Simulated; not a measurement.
# CH7AlO4: single points with varied inputs

Aim: run CH7AlO4 under a spread of inputs, and see what each costs and gives.

The runs use an electronic-structure code, Gaussian basis; the settings change from run to run.

**1. The geometry**

An earlier PBE0-D4 in a triple-zeta def2 set relaxation fixed the geometry.

SMILES `C[OH+][Al-]([OH])([OH])[OH]`, 13 atoms, charge 0, spin multiplicity 1.

Atoms are counted from 1 here; the program's logs count them from 0.

Bond lengths: C1–O2 1.433 Å, C1–H7 1.090 Å, C1–H8 1.090 Å, C1–H9 1.088 Å, O2–Al3 1.945 Å, O2–H10 0.967 Å, Al3–O4 1.717 Å, Al3–O5 1.727 Å, Al3–O6 1.710 Å, O4–H11 0.955 Å, O5–H12 0.954 Å, O6–H13 0.955 Å. Angles: O2–C1–H7 109.3°, O2–C1–H8 110.5°, O2–C1–H9 106.5°, H7–C1–H8 111.5°, H7–C1–H9 109.6°, H8–C1–H9 109.4°, C1–O2–Al3 122.1°, C1–O2–H10 112.1°, Al3–O2–H10 101.9°, O2–Al3–O4 100.7°, O2–Al3–O5 87.9°, O2–Al3–O6 107.6°, O4–Al3–O5 118.1°, O4–Al3–O6 113.9°, O5–Al3–O6 121.4°, Al3–O4–H11 119.4°, Al3–O5–H12 123.1°, Al3–O6–H13 121.2°.

**2. B3LYP/x2c-TZVPPall**

Set apart from the defaults: unrestricted orbitals, D4 dispersion.

The input, in.yaml:

```yaml
crystal:
  periodic: [false, false, false]
  atoms:
    - {symbol: C, position_ang: [0.951545, -1.615548, 0.474064]}
    - {symbol: O, position_ang: [1.015119, -0.247425, 0.052834]}
    - {symbol: Al, position_ang: [-0.581137, 0.844784, -0.154375]}
    - {symbol: O, position_ang: [-1.763190, -0.367069, -0.442552]}
    - {symbol: O, position_ang: [0.177951, 1.580061, -1.520368]}
    - {symbol: O, position_ang: [-0.812462, 1.704144, 1.306145]}
    - {symbol: H, position_ang: [1.954017, -2.043748, 0.461737]}
    - {symbol: H, position_ang: [0.268749, -2.178620, -0.162236]}
    - {symbol: H, position_ang: [0.571631, -1.607052, 1.493119]}
    - {symbol: H, position_ang: [1.435510, -0.153138, -0.813022]}
    - {symbol: H, position_ang: [-2.550631, -0.392190, 0.097542]}
    - {symbol: H, position_ang: [-0.309650, 1.928347, -2.262298]}
    - {symbol: H, position_ang: [-0.336953, 2.512556, 1.484512]}
basis:
  gaussian: {orbitals: x2c-TZVPPall}
magnetization: {spin_polarized: true, initial_magnetization: 0}
hamiltonian: {xc: {name: B3LYP}, dispersion: d4}
output: {forces: true}
```

Run with:

```sh
$ dft run in.yaml --threads 4 --pin off --events-out ev --progress --plain --max-ram 11315MiB
```

The log of the run, cut to the lines that bear on the results:

```text
Functional definition: B3LYP
  name "B3LYP"
  cite "Stephens, Devlin, Chabalowski & Frisch, J. Phys. Chem. 98, 11623 (1994) doi:10.1021/j100096a001"
  cite "Becke, Phys. Rev. A 38, 3098 (1988) doi:10.1103/PhysRevA.38.3098"
  cite "Lee, Yang & Parr, Phys. Rev. B 37, 785 (1988) doi:10.1103/PhysRevB.37.785"
  cite "Vosko, Wilk & Nusair, Can. J. Phys. 58, 1200 (1980) doi:10.1139/p80-159"
[...]
1483 factors; their error is unknown
[...]
mean field -15965.06060292 eV, -586.7051556505 hartree, gradient 5.2e-6 eV, S^2 0.000000; 0 other end points of the search recorded, 0 dependent functions left out
[...]
reference -15965.06090173 eV, -586.7051666317 hartree; 29, 29 occupied and 266, 266 virtual orbitals, 1483 factors
Total energy: -15965.44651149 eV, -586.7193375290 hartree
Relativity: scalar
Atom 0 at     0.951545    -1.615548     0.474064 Å, force    -0.014308    -0.395926     0.161497 eV/Å
Atom 1 at     1.015119    -0.247425     0.052834 Å, force     0.039250     0.248406    -0.129568 eV/Å
Atom 2 at    -0.581137     0.844784    -0.154375 Å, force    -0.005574     0.012453     0.012747 eV/Å
Atom 3 at    -1.763190    -0.367069    -0.442552 Å, force    -0.029584    -0.012924     0.003142 eV/Å
Atom 4 at     0.177951     1.580061    -1.520368 Å, force    -0.005297     0.024704    -0.040086 eV/Å
Atom 5 at    -0.812462     1.704144     1.306145 Å, force     0.002355     0.016044     0.020317 eV/Å
Atom 6 at     1.954017    -2.043748     0.461737 Å, force    -0.066550     0.024415    -0.002611 eV/Å
Atom 7 at     0.268749    -2.178620    -0.162236 Å, force     0.056093     0.031092     0.046301 eV/Å
Atom 8 at     0.571631    -1.607052     1.493119 Å, force     0.024417    -0.009002    -0.065191 eV/Å
Atom 9 at     1.435510    -0.153138    -0.813022 Å, force     0.034963     0.020321     0.002159 eV/Å
Atom 10 at    -2.550631    -0.392190     0.097542 Å, force    -0.047934    -0.035523    -0.002994 eV/Å
Atom 11 at    -0.309650     1.928347    -2.262298 Å, force     0.009362     0.032103    -0.051524 eV/Å
Atom 12 at    -0.336953     2.512556     1.484512 Å, force     0.002806     0.043837     0.045812 eV/Å
Dipole moment:     0.463901    -0.407114    -0.040991 e Å
```

It took 8 s on 4 threads of Arm Neoverse V2, shared host; peak memory 1.1 GiB.

Largest force 0.428 eV/Å, dipole 2.97 D, ⟨S²⟩ 0.000.

**3. CAM-B3LYP/cc-pVDZ**

Set apart from the defaults: charge +1, multiplicity 2, restricted open-shell orbitals.

in.yaml: that of step 2 with these lines changed.

```diff
@@ -17,5 +17,6 @@
 basis:
-  gaussian: {orbitals: x2c-TZVPPall}
-magnetization: {spin_polarized: true, initial_magnetization: 0}
-hamiltonian: {xc: {name: B3LYP}, dispersion: d4}
+  gaussian: {orbitals: cc-pVDZ}
+total_charge: 1
+magnetization: {spin_polarized: false, initial_magnetization: 1}
+hamiltonian: {xc: {name: CAM-B3LYP}}
 output: {forces: true}
```

Same command.

The log of the run, cut to the lines that bear on the results:

```text
Functional definition: CAM-B3LYP
  name "CAM-B3LYP"
  cite "Yanai, Tew & Handy, Chem. Phys. Lett. 393, 51 (2004) doi:10.1016/j.cplett.2004.06.011"
  cite "Iikura, Tsuneda, Yanai & Hirao, J. Chem. Phys. 115, 3540 (2001) doi:10.1063/1.1383587"
  cite "Becke, Phys. Rev. A 38, 3098 (1988) doi:10.1103/PhysRevA.38.3098"
  cite "Lee, Yang & Parr, Phys. Rev. B 37, 785 (1988) doi:10.1103/PhysRevB.37.785"
  cite "Vosko, Wilk & Nusair, Can. J. Phys. 58, 1200 (1980) doi:10.1139/p80-159"
[...]
  # Exact exchange under (alpha + beta erf(omega r))/r, Becke's under what is left of 1/r.
[...]
1126 factors; integrals over basis functions are off by at most 1.3e-3 eV
388 factors; integrals over basis functions are off by at most 8.6e-6 eV
[...]
mean field -15927.87387662 eV, -585.3385686650 hartree, gradient 2.1e-5 eV, S^2 0.750000; 8 other end points of the search recorded, 0 dependent functions left out
[...]
Atom 3 at    -1.763190    -0.367069    -0.442552 Å, force     0.047190    -0.494824    -0.413975 eV/Å
Atom 4 at     0.177951     1.580061    -1.520368 Å, force     0.232772     0.019814     0.041769 eV/Å
Atom 5 at    -0.812462     1.704144     1.306145 Å, force    -0.732452     0.079242     0.200224 eV/Å
Atom 6 at     1.954017    -2.043748     0.461737 Å, force     0.211197    -0.047170    -0.012454 eV/Å
Atom 7 at     0.268749    -2.178620    -0.162236 Å, force    -0.084292    -0.163153    -0.205967 eV/Å
Atom 8 at     0.571631    -1.607052     1.493119 Å, force    -0.052230     0.008305     0.314540 eV/Å
Atom 9 at     1.435510    -0.153138    -0.813022 Å, force     0.573828    -0.070106    -0.292630 eV/Å
Atom 10 at    -2.550631    -0.392190     0.097542 Å, force    -0.993923    -0.157263     0.343851 eV/Å
Atom 11 at    -0.309650     1.928347    -2.262298 Å, force    -0.317351     0.536198    -0.843021 eV/Å
Atom 12 at    -0.336953     2.512556     1.484512 Å, force     0.483837     0.747407     0.564995 eV/Å
Dipole moment:     0.021873     0.025358    -0.130832 e Å
```

It took 13 s on 4 threads of Arm Neoverse V2, shared host; peak memory 0.51 GiB.

Largest force 1.574 eV/Å.

**4. B97M-V/6-31G**

This run has atoms shaken by 0.03 Å, density fitting with cc-pVTZ-jkfit, a grid of angular degree 47, high accuracy, the search for lower states set to full.

The input, in.yaml:

```yaml
crystal:
  periodic: [false, false, false]
  atoms:
    - {symbol: C, position_ang: [0.965386, -1.584606, 0.460854]}
    - {symbol: O, position_ang: [1.061893, -0.232030, 0.051266]}
    - {symbol: Al, position_ang: [-0.551350, 0.855617, -0.214288]}
    - {symbol: O, position_ang: [-1.782599, -0.371987, -0.402260]}
    - {symbol: O, position_ang: [0.187573, 1.548321, -1.526555]}
    - {symbol: O, position_ang: [-0.826465, 1.699591, 1.333370]}
    - {symbol: H, position_ang: [1.905351, -2.015186, 0.448129]}
    - {symbol: H, position_ang: [0.223714, -2.196369, -0.203150]}
    - {symbol: H, position_ang: [0.540342, -1.611353, 1.498269]}
    - {symbol: H, position_ang: [1.474585, -0.138400, -0.773178]}
    - {symbol: H, position_ang: [-2.563844, -0.408614, 0.060806]}
    - {symbol: H, position_ang: [-0.312520, 1.924683, -2.264439]}
    - {symbol: H, position_ang: [-0.300226, 2.509072, 1.480184]}
basis:
  gaussian: {orbitals: 6-31G, fitting: {mean_field: cc-pVTZ-jkfit}, final_grid: {core_spheres: 20, valence_spheres: 16, degree: 47}}
hamiltonian: {xc: {name: B97M-V}}
accuracy: high
scf: {lower_state_search: full}
output: {forces: true}
```

Launched as before.

The log of the run, cut to the lines that bear on the results:

```text
Functional definition: B97M-V
  name "B97M-V"
  cite "Mardirossian & Head-Gordon, J. Chem. Phys. 142, 074111 (2015) doi:10.1063/1.4907719"
  cite "Becke, J. Chem. Phys. 107, 8554 (1997) doi:10.1063/1.475007"
  cite "Vydrov & Van Voorhis, J. Chem. Phys. 133, 244103 (2010) doi:10.1063/1.3521275"
  # Of w^i u^j: cxij and so on, Table III.
[...]
  gx(w, u) = cx00 + cx01*u + cx02*u^2 + (cx10 + cx11*u)*w
  gss(w, u) = css00 + css02*u^2 + css10*w + (css32*w^3 + css42*w^4)*u^2
  gos(w, u) = cos00 + cos01*u + cos03*u^3 + cos10*w + cos32*w^3*u^2
[...]
      + integral(e_c_pw_mod_opposite_spin*gos(b97_w_opposite, b97_u_opposite)) + vv10(b, c)
726 factors; integrals over basis functions are off by at most 2.9e-3 eV
[...]
mean field -15932.44014719 eV, -585.5063760136 hartree, gradient 2.0e-8 eV, S^2 0.000000; 0 other end points of the search recorded, 0 dependent functions left out
[...]
Atom 3 at    -1.782599    -0.371987    -0.402260 Å, force     3.098663     0.396485    -1.703009 eV/Å
Atom 4 at     0.187573     1.548321    -1.526555 Å, force     0.432221     1.196021    -2.558194 eV/Å
Atom 5 at    -0.826465     1.699591     1.333370 Å, force     0.571274     0.382959    -0.818317 eV/Å
Atom 6 at     1.905351    -2.015186     0.448129 Å, force     1.969392    -0.932324     0.039402 eV/Å
Atom 7 at     0.223714    -2.196369    -0.203150 Å, force     1.327751     1.265722     1.058483 eV/Å
Atom 8 at     0.540342    -1.611353     1.498269 Å, force     0.513473     0.257220    -1.065571 eV/Å
Atom 9 at     1.474585    -0.138400    -0.773178 Å, force     1.585891     0.433916    -2.383047 eV/Å
Atom 10 at    -2.563844    -0.408614     0.060806 Å, force    -2.856299    -0.294481     1.590540 eV/Å
Atom 11 at    -0.312520     1.924683    -2.264439 Å, force     0.629926     0.041878    -0.003625 eV/Å
Atom 12 at    -0.300226     2.509072     1.480184 Å, force    -0.348768    -0.280618     0.288632 eV/Å
Dipole moment:     0.465104    -0.337551    -0.233973 e Å
```

Run time: 21 s. Hardware: 4 threads of Arm Neoverse V2, shared host.

Largest force 4.224 eV/Å, dipole 2.98 D.

**5. wB97X/def2-TZVPD**

Options: unrestricted orbitals, atoms shaken by 0.03 Å, density fitting with def2-universal-jkfit.

The input, in.yaml:

```yaml
crystal:
  periodic: [false, false, false]
  atoms:
    - {symbol: C, position_ang: [0.923751, -1.605181, 0.448613]}
    - {symbol: O, position_ang: [0.981483, -0.205273, 0.051198]}
    - {symbol: Al, position_ang: [-0.639082, 0.874024, -0.134343]}
    - {symbol: O, position_ang: [-1.744214, -0.348552, -0.404361]}
    - {symbol: O, position_ang: [0.091385, 1.564667, -1.563885]}
    - {symbol: O, position_ang: [-0.806485, 1.711284, 1.285265]}
    - {symbol: H, position_ang: [1.916157, -2.091655, 0.462794]}
    - {symbol: H, position_ang: [0.275761, -2.217350, -0.185030]}
    - {symbol: H, position_ang: [0.590253, -1.612005, 1.503496]}
    - {symbol: H, position_ang: [1.447684, -0.098554, -0.817466]}
    - {symbol: H, position_ang: [-2.540261, -0.412730, 0.090710]}
    - {symbol: H, position_ang: [-0.284564, 1.966117, -2.250376]}
    - {symbol: H, position_ang: [-0.371437, 2.472527, 1.446143]}
basis:
  gaussian: {orbitals: def2-TZVPD, fitting: {mean_field: def2-universal-jkfit}}
magnetization: {spin_polarized: true, initial_magnetization: 0}
hamiltonian: {xc: {name: wB97X}}
```

Same command.

The log of the run, cut to the lines that bear on the results:

```text
Functional definition: wB97X
  name "wB97X"
  cite "Chai & Head-Gordon, J. Chem. Phys. 128, 084106 (2008) doi:10.1063/1.2834918"
  cite "Becke, J. Chem. Phys. 107, 8554 (1997) doi:10.1063/1.475007"
[...]
  # The coefficients of nought are those of the uniform gas.
[...]
      + exact_x_lr(omega)
[...]
      + integral(e_c_pw_opposite_spin*poly(b97_u_opposite, 1, cos1, cos2, cos3, cos4))
637 factors; integrals over basis functions are off by at most 8.8e-1 eV
637 factors; integrals over basis functions are off by at most 3.8e-5 eV
[...]
mean field -15943.17297895 eV, -585.9008003057 hartree, gradient 2.6e-5 eV, S^2 0.000000; 0 other end points of the search recorded, 0 dependent functions left out
reference -15943.17292508 eV, -585.9007983258 hartree; 29, 29 occupied and 274, 274 virtual orbitals, 637 factors
Total energy: -15943.17292508 eV, -585.9007983258 hartree
```

It took 14 s on 4 threads of Arm Neoverse V2, shared host; peak memory 1.3 GiB.

⟨S²⟩ 0.000.

**6. r2SCAN0/6-31G**

This run has a grid of angular degree 23, D4 dispersion, high accuracy.

The input, in.yaml:

```yaml
crystal:
  periodic: [false, false, false]
  atoms:
    - {symbol: C, position_ang: [0.951545, -1.615548, 0.474064]}
    - {symbol: O, position_ang: [1.015119, -0.247425, 0.052834]}
    - {symbol: Al, position_ang: [-0.581137, 0.844784, -0.154375]}
    - {symbol: O, position_ang: [-1.763190, -0.367069, -0.442552]}
    - {symbol: O, position_ang: [0.177951, 1.580061, -1.520368]}
    - {symbol: O, position_ang: [-0.812462, 1.704144, 1.306145]}
    - {symbol: H, position_ang: [1.954017, -2.043748, 0.461737]}
    - {symbol: H, position_ang: [0.268749, -2.178620, -0.162236]}
    - {symbol: H, position_ang: [0.571631, -1.607052, 1.493119]}
    - {symbol: H, position_ang: [1.435510, -0.153138, -0.813022]}
    - {symbol: H, position_ang: [-2.550631, -0.392190, 0.097542]}
    - {symbol: H, position_ang: [-0.309650, 1.928347, -2.262298]}
    - {symbol: H, position_ang: [-0.336953, 2.512556, 1.484512]}
basis:
  gaussian: {orbitals: 6-31G, final_grid: {core_spheres: 8, valence_spheres: 7, degree: 23}}
hamiltonian: {xc: {name: r2SCAN0}, dispersion: d4}
accuracy: high
output: {forces: true}
```

Same command.

The log of the run, cut to the lines that bear on the results:

```text
Functional definition: r2SCAN0
  name "r2SCAN0"
  cite "Bursch, Neugebauer, Ehlert & Grimme, J. Chem. Phys. 156, 134105 (2022) doi:10.1063/5.0086040"
  cite "Furness, Kaplan, Ning, Perdew & Sun, J. Phys. Chem. Lett. 11, 8208 (2020) doi:10.1021/acs.jpclett.0c02405"
  cite "Furness, Kaplan, Ning, Perdew & Sun, J. Phys. Chem. Lett. 11, 9248 (2020) doi:10.1021/acs.jpclett.0c03077"
  parent r2scan
[...]
1794 factors; integrals over basis functions are off by at most 4.4e-9 eV
[...]
mean field -15930.14047665 eV, -585.4218646799 hartree, gradient 6.1e-9 eV, S^2 0.000000; 0 other end points of the search recorded, 0 dependent functions left out
[...]
reference -15930.14047774 eV, -585.4218647201 hartree; 29, 29 occupied and 43, 43 virtual orbitals, 1794 factors
Total energy: -15930.21374725 eV, -585.4245573247 hartree
[...]
Atom 3 at    -1.763190    -0.367069    -0.442552 Å, force    -0.269812    -0.177113     0.107487 eV/Å
Atom 4 at     0.177951     1.580061    -1.520368 Å, force    -0.046762     0.036634    -0.296572 eV/Å
Atom 5 at    -0.812462     1.704144     1.306145 Å, force    -0.020205     0.406613     0.200716 eV/Å
Atom 6 at     1.954017    -2.043748     0.461737 Å, force    -0.111901     0.061272     0.012644 eV/Å
Atom 7 at     0.268749    -2.178620    -0.162236 Å, force     0.048073     0.076611     0.050807 eV/Å
Atom 8 at     0.571631    -1.607052     1.493119 Å, force     0.053869     0.002471    -0.122510 eV/Å
Atom 9 at     1.435510    -0.153138    -0.813022 Å, force     0.370954     0.367713    -0.221608 eV/Å
Atom 10 at    -2.550631    -0.392190     0.097542 Å, force    -0.450889    -0.369865    -0.043335 eV/Å
Atom 11 at    -0.309650     1.928347    -2.262298 Å, force     0.200632     0.253504    -0.436303 eV/Å
Atom 12 at    -0.336953     2.512556     1.484512 Å, force    -0.039124     0.312018     0.502072 eV/Å
Dipole moment:     0.411684    -0.376050    -0.087434 e Å
```

Run time: 1.9 s. Hardware: 4 threads of Arm Neoverse V2, shared host.

Largest force 1.080 eV/Å, dipole 2.71 D.

**7. rPW86-PBE/def2-mTZVPP**

Set apart from the defaults: density fitting with def2-universal-jkfit.

in.yaml: that of step 6 with these lines changed.

```diff
@@ -17,5 +17,4 @@
 basis:
-  gaussian: {orbitals: 6-31G, final_grid: {core_spheres: 8, valence_spheres: 7, degree: 23}}
-hamiltonian: {xc: {name: r2SCAN0}, dispersion: d4}
-accuracy: high
+  gaussian: {orbitals: def2-mTZVPP, fitting: {mean_field: def2-universal-jkfit}}
+hamiltonian: {xc: {name: rPW86-PBE}}
 output: {forces: true}
```

Launched as before.

The log of the run, cut to the lines that bear on the results:

```text
Functional definition: rPW86-PBE
  name "rPW86-PBE"
  cite "Murray, Lee & Langreth, J. Chem. Theory Comput. 5, 2754 (2009) doi:10.1021/ct900365q"
  cite "Perdew, Burke & Ernzerhof, Phys. Rev. Lett. 77, 3865 (1996) doi:10.1103/PhysRevLett.77.3865"
  parent pbe
[...]
637 factors; integrals over basis functions are off by at most 8.8e-1 eV
[...]
mean field -15970.12729320 eV, -586.8913530839 hartree, gradient 4.6e-5 eV, S^2 0.000000; 0 other end points of the search recorded, 0 dependent functions left out
[...]
reference -15970.12741016 eV, -586.8913573821 hartree; 29, 29 occupied and 143, 143 virtual orbitals, 637 factors
Total energy: -15970.12741016 eV, -586.8913573821 hartree
Atom 0 at     0.951545    -1.615548     0.474064 Å, force     0.001893    -0.699180     0.209320 eV/Å
Atom 1 at     1.015119    -0.247425     0.052834 Å, force     0.083254     0.603022     0.280644 eV/Å
[...]
Atom 3 at    -1.763190    -0.367069    -0.442552 Å, force     0.002397    -0.416942    -0.395792 eV/Å
Atom 4 at     0.177951     1.580061    -1.520368 Å, force     0.534959     0.075603    -0.080522 eV/Å
Atom 5 at    -0.812462     1.704144     1.306145 Å, force    -0.351872    -0.142617     0.449896 eV/Å
Atom 6 at     1.954017    -2.043748     0.461737 Å, force     0.160053    -0.084544     0.005850 eV/Å
Atom 7 at     0.268749    -2.178620    -0.162236 Å, force    -0.105114    -0.121531    -0.097008 eV/Å
Atom 8 at     0.571631    -1.607052     1.493119 Å, force    -0.060754    -0.008956     0.163078 eV/Å
Atom 9 at     1.435510    -0.153138    -0.813022 Å, force     0.277414     0.041022    -0.520547 eV/Å
Atom 10 at    -2.550631    -0.392190     0.097542 Å, force    -0.505139    -0.047743     0.302310 eV/Å
Atom 11 at    -0.309650     1.928347    -2.262298 Å, force    -0.262427     0.225275    -0.469507 eV/Å
Atom 12 at    -0.336953     2.512556     1.484512 Å, force     0.268730     0.510208     0.150888 eV/Å
Dipole moment:     0.466418    -0.414625    -0.034379 e Å
```

Wall time 3.7 s (4 threads of Arm Neoverse V2, shared host); peak memory 0.26 GiB.

Largest force 0.730 eV/Å, dipole 3.00 D.

**8. SVWN5/6-31G***

Set apart from the defaults: atoms shaken by 0.03 Å, high accuracy.

The input, in.yaml:

```yaml
crystal:
  periodic: [false, false, false]
  atoms:
    - {symbol: C, position_ang: [0.934661, -1.591432, 0.477640]}
    - {symbol: O, position_ang: [1.029732, -0.248733, 0.041920]}
    - {symbol: Al, position_ang: [-0.584396, 0.852883, -0.194140]}
    - {symbol: O, position_ang: [-1.746862, -0.390507, -0.415790]}
    - {symbol: O, position_ang: [0.156983, 1.581376, -1.502749]}
    - {symbol: O, position_ang: [-0.839496, 1.709688, 1.303055]}
    - {symbol: H, position_ang: [1.981506, -2.086363, 0.460777]}
    - {symbol: H, position_ang: [0.317699, -2.203224, -0.217526]}
    - {symbol: H, position_ang: [0.556309, -1.636135, 1.444119]}
    - {symbol: H, position_ang: [1.441197, -0.159496, -0.784232]}
    - {symbol: H, position_ang: [-2.533075, -0.360615, 0.086020]}
    - {symbol: H, position_ang: [-0.306215, 1.890838, -2.234190]}
    - {symbol: H, position_ang: [-0.390415, 2.516093, 1.500368]}
basis:
  gaussian: {orbitals: "6-31G*"}
hamiltonian: {xc: {name: SVWN5}}
accuracy: high
```

Same command.

The log of the run:

```text
Functional definition: SVWN5
  name "SVWN5"
  cite "Dirac, Proc. Camb. Phil. Soc. 26, 376 (1930) doi:10.1017/S0305004100016108"
  cite "Slater, Phys. Rev. 81, 385 (1951) doi:10.1103/PhysRev.81.385"
  cite "Vosko, Wilk & Nusair, Can. J. Phys. 58, 1200 (1980) doi:10.1139/p80-159"
  exchange = slater_x
  correlation = vwn5_c
2433 factors; integrals over basis functions are off by at most 3.9e-9 eV
mean field evaluation 1: about -15821.2293 eV, gradient 1.1e2 eV
mean field evaluation 2: about -15756.0629 eV, gradient 2.1e2 eV
mean field evaluation 4: about -15841.4086 eV, gradient 1.6e1 eV
mean field evaluation 8: about -15841.8584 eV, gradient 3.7e-1 eV
mean field evaluation 16: about -15841.8586 eV, gradient 3.7e-5 eV
mean field -15841.85863403 eV, -582.1775668031 hartree, gradient 3.8e-8 eV, S^2 0.000000; 0 other end points of the search recorded, 0 dependent functions left out
reference -15841.85863879 eV, -582.1775669779 hartree; 29, 29 occupied and 79, 79 virtual orbitals, 2433 factors
Total energy: -15841.85863879 eV, -582.1775669779 hartree
```

Wall time 1.8 s (4 threads of Arm Neoverse V2, shared host); peak memory 0.32 GiB.

(Part 1 of 2 ends here.)
